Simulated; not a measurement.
# FH₅MoO₅: one molecule under many settings, part 2 of 2

Gaussian basis; the settings change from run to run. Earlier steps stand in the parts before.

**9. revPBE/ANO-RCC-VTZP**

Options: atoms shaken by 0.08 Å.

Input file in.yaml:

```yaml
crystal:
  periodic: [false, false, false]
  atoms:
    - {symbol: O, position_ang: [-0.476420, -1.914612, 0.568923]}
    - {symbol: Mo, position_ang: [0.089535, -0.182342, 0.079069]}
    - {symbol: O, position_ang: [0.882907, 0.291922, 1.755045]}
    - {symbol: O, position_ang: [1.101075, 1.038203, -0.836825]}
    - {symbol: O, position_ang: [-1.177588, -0.075319, -1.402530]}
    - {symbol: O, position_ang: [-1.155850, 1.023687, 0.857109]}
    - {symbol: F, position_ang: [1.578670, -1.223755, -0.709335]}
    - {symbol: H, position_ang: [0.105573, -2.552509, 0.065022]}
    - {symbol: H, position_ang: [0.505946, 0.790921, 2.355947]}
    - {symbol: H, position_ang: [1.766341, 0.848734, -1.267406]}
    - {symbol: H, position_ang: [-0.963141, 0.784562, -1.905491]}
    - {symbol: H, position_ang: [-2.194204, 0.954406, 0.519658]}
basis:
  gaussian: {orbitals: ANO-RCC-VTZP}
hamiltonian: {xc: {name: revPBE}}
output: {forces: true}
```

Command:

```sh
> dft run in.yaml --threads 2 --pin off --events-out ev --progress --plain --max-ram 32768MiB --backend cuda --devices 0, --max-vram 18GiB
```

The program printed, cut to the lines that bear on the results:

```text
Functional definition: revPBE
  name "revPBE"
  cite "Zhang & Yang, Phys. Rev. Lett. 80, 890 (1998) doi:10.1103/PhysRevLett.80.890"
  cite "Perdew, Burke & Ernzerhof, Phys. Rev. Lett. 77, 3865 (1996) doi:10.1103/PhysRevLett.77.3865"
[...]
2183 factors; their error is unknown
[...]
mean field -123207.27100316 eV, -4527.7836964785 hartree, gradient 3.0e-5 eV, S^2 0.000000; 0 other end points of the search recorded, 0 dependent functions left out
[...]
reference -123207.27110623 eV, -4527.7837002659 hartree; 48, 48 occupied and 270, 270 virtual orbitals, 2183 factors
Total energy: -123207.27110623 eV, -4527.7837002659 hartree
Relativity: scalar
Atom 0 at    -0.476420    -1.914612     0.568923 Å, force     0.769701    -0.569357    -0.952426 eV/Å
Atom 1 at     0.089535    -0.182342     0.079069 Å, force    -0.095548    -0.041172     0.442914 eV/Å
Atom 2 at     0.882907     0.291922     1.755045 Å, force     3.371399    -4.732165    -5.318943 eV/Å
Atom 3 at     1.101075     1.038203    -0.836825 Å, force   -10.069796     4.769069     6.243659 eV/Å
Atom 4 at    -1.177588    -0.075319    -1.402530 Å, force     0.606716     1.055630    -0.674261 eV/Å
Atom 5 at    -1.155850     1.023687     0.857109 Å, force    -4.767621     0.225103    -0.143954 eV/Å
Atom 6 at     1.578670    -1.223755    -0.709335 Å, force    -0.101762    -0.744669     0.239423 eV/Å
Atom 7 at     0.105573    -2.552509     0.065022 Å, force    -0.684248     0.317379     0.636254 eV/Å
Atom 8 at     0.505946     0.790921     2.355947 Å, force    -3.222821     4.255783     4.949283 eV/Å
Atom 9 at     1.766341     0.848734    -1.267406 Å, force    10.990305    -3.251502    -7.111475 eV/Å
Atom 10 at    -0.963141     0.784562    -1.905491 Å, force    -0.576517    -1.600340     0.887167 eV/Å
Atom 11 at    -2.194204     0.954406     0.519658 Å, force     3.780190     0.316240     0.802358 eV/Å
Dipole moment:    -0.218220     0.270864    -0.115076 e Å
```

Wall time 16 s (1 × H100 (card shared with other runs) with 2 threads of AMD EPYC 7R13, shared host); peak host memory 1.1 GiB.

Largest force 13.488 eV/Å, dipole 1.76 D.

**10. PBE/def2-TZVPP**

Set apart from the defaults: D4 dispersion, the search for lower states set to light.

Input file in.yaml:

```yaml
crystal:
  periodic: [false, false, false]
  atoms:
    - {symbol: O, position_ang: [-0.493116, -1.838718, 0.431184]}
    - {symbol: Mo, position_ang: [0.114344, -0.131968, 0.069562]}
    - {symbol: O, position_ang: [0.888942, 0.247104, 1.710989]}
    - {symbol: O, position_ang: [1.089866, 1.147171, -0.887087]}
    - {symbol: O, position_ang: [-1.141791, -0.065648, -1.353454]}
    - {symbol: O, position_ang: [-1.228425, 0.931798, 0.948153]}
    - {symbol: F, position_ang: [1.629171, -1.181567, -0.517317]}
    - {symbol: H, position_ang: [-0.011332, -2.596706, 0.083056]}
    - {symbol: H, position_ang: [0.458577, 0.844871, 2.331401]}
    - {symbol: H, position_ang: [1.897838, 0.846384, -1.315762]}
    - {symbol: H, position_ang: [-1.094732, 0.731009, -1.892368]}
    - {symbol: H, position_ang: [-2.032441, 1.011071, 0.425644]}
basis:
  gaussian: {orbitals: def2-TZVPP}
hamiltonian: {xc: {name: PBE}, dispersion: d4}
scf: {lower_state_search: light}
```

The command is unchanged.

The program printed:

```text
Functional definition: PBE
  name "PBE"
  cite "Perdew, Burke & Ernzerhof, Phys. Rev. Lett. 77, 3865 (1996) doi:10.1103/PhysRevLett.77.3865"
  parent pbe
  parameter kappa = 0.804
  parameter beta = 0.06672455060314922
  exchange = pbe_x(kappa = kappa, mu = beta*pi^2/3)
  correlation = pbe_c(beta = beta)
1505 factors; their error is unknown
mean field evaluation 1: about -14854.5915 eV, gradient 1.5e2 eV
mean field evaluation 2: about -14488.4364 eV, gradient 4.4e2 eV
mean field evaluation 4: about -14858.4923 eV, gradient 1.3e2 eV
mean field evaluation 8: about -14889.0112 eV, gradient 2.3e0 eV
mean field evaluation 16: about -14889.0061 eV, gradient 5.0e-2 eV
mean field -14889.00605887 eV, -547.1608805328 hartree, gradient 4.6e-5 eV, S^2 0.000000; 0 other end points of the search recorded, 0 dependent functions left out
reference -14889.00614183 eV, -547.1608835813 hartree; 34, 34 occupied and 278, 278 virtual orbitals, 1505 factors
Total energy: -14889.30245779 eV, -547.1717729922 hartree
```

Run time: 6.5 s. Hardware: 1 × H100 (card shared with other runs) with 2 threads of AMD EPYC 7R13, shared host; peak host memory 0.82 GiB.

**11. The runs in one table**

```
               level  charge  multiplicity  geometry  functions  energy (eV)   time
     CCSD/cc-pVTZ-DK       0             1   relaxed        327  -123142.975   23 s
          PBE/STO-3G       1             2   relaxed         62  -119977.816   13 s
      SPW92/def2-SVP       0             3   relaxed        140   -14787.833   23 s
        wB97X/STO-3G       0             1    shaken         62  -120003.677   28 s
  LC-wPBE/cc-pVTZ-DK       1             2    shaken        327  -123179.857   39 s
PBE0-DH/x2c-TZVPPall       0             1    shaken        335  -123189.153   26 s
      wB97X-V/STO-3G       0             1    shaken         62  -119983.747   18 s
 revPBE/ANO-RCC-VTZP       0             1    shaken        318  -123207.271   16 s
      PBE/def2-TZVPP       0             1   relaxed        312   -14889.302  6.5 s
```

**12. Results**

The summary covers parts 1 to 2.

| quantity | value |
| --- | --- |
| runs | 9 |
| quickest | PBE/def2-TZVPP, 6.5 s |
| slowest | LC-wPBE/cc-pVTZ-DK, 39 s |
| spread of total energies, same state and geometry | 108253.7 eV |

In words: Run time spans a factor of 6, from PBE/def2-TZVPP to LC-wPBE/cc-pVTZ-DK. The jobs differ in tasks and options as well as level. The totals spread over 108254 eV; they can't be compared across methods or bases. Some of these runs are scalar-relativistic and others not, which shifts the totals of all-electron atoms past neon by eV; core potentials, where a basis has them, take the core out of the total altogether.
